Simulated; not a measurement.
**SrMg under changes of volume**

One of the cells (42.857 Å³/atom); the others are scaled copies at fixed shape and fractional positions:

```xyz
2
Lattice="0.0000 3.4995 3.4995 3.4995 0.0000 3.4995 3.4995 3.4995 0.0000" Properties=species:S:1:pos:R:3 pbc="T T T"
Sr    3.5006    3.5191    3.5114
Mg    0.0075   -0.0520   -0.0057
```

The cell comes from a database or a generator and needn't be the stable form of this composition.

* Program: an electronic-structure code
* Functional: revPBE
* Potentials or basis: all-electron LAPW, scalar-relativistic
* Basis error allowed: 0.001 eV/atom
* k mesh: 7 × 7 × 7
* Occupations: methfessel-paxton, width 0.2 eV
* Spin: no spin polarisation

| volume (Å³/atom) | energy over the lowest point (meV/atom) | pressure (GPa) | largest force (eV/Å) |
| --- | --- | --- | --- |
| 40.286 | ? | ? | ? |
| 41.143 | 15.54 | 1.4 | 0.157 |
| 42.000 | 8.91 | 1.0 | 0.151 |
| 42.857 | 4.22 | 0.7 | 0.145 |
| 43.714 | 1.30 | 0.4 | 0.139 |
| 44.571 | 0.00 | 0.1 | 0.134 |
| 45.429 | 0.18 | -0.2 | 0.128 |

Task: What does the run at 40.286 Å³/atom give?

Result: Energy over the lowest point 24.30 meV/atom; pressure 1.8 GPa; largest force 0.163 eV/Å.

Worked out: A Birch-Murnaghan fit of order 3 (a polynomial in V^(-2/3)) to the other rows has its minimum at 44.89 Å³/atom with B0 = V·E''(V) = 14.0 GPa and B' = 3.7 at fixed shape and positions, which overstates the stiffness. It gives 24.29 meV/atom at 40.286 Å³/atom, against the run's 24.30, and -dE/dV = 1.8 GPa, against 1.8.

Energies are extrapolated to zero smearing.

Time and hardware: 7 timed runs behind this (revPBE single point; inputs of 2 atoms) needed 27 to 33 s of wall time each (median 32 s), on one thread of Arm Neoverse V1. Launch command: `dft run input.yaml --threads 1 --pin off --max-ram 3072MiB --backend cpu --events-out ev --progress --plain --runs-dir out`. The hosts were shared, and the program was a development build.
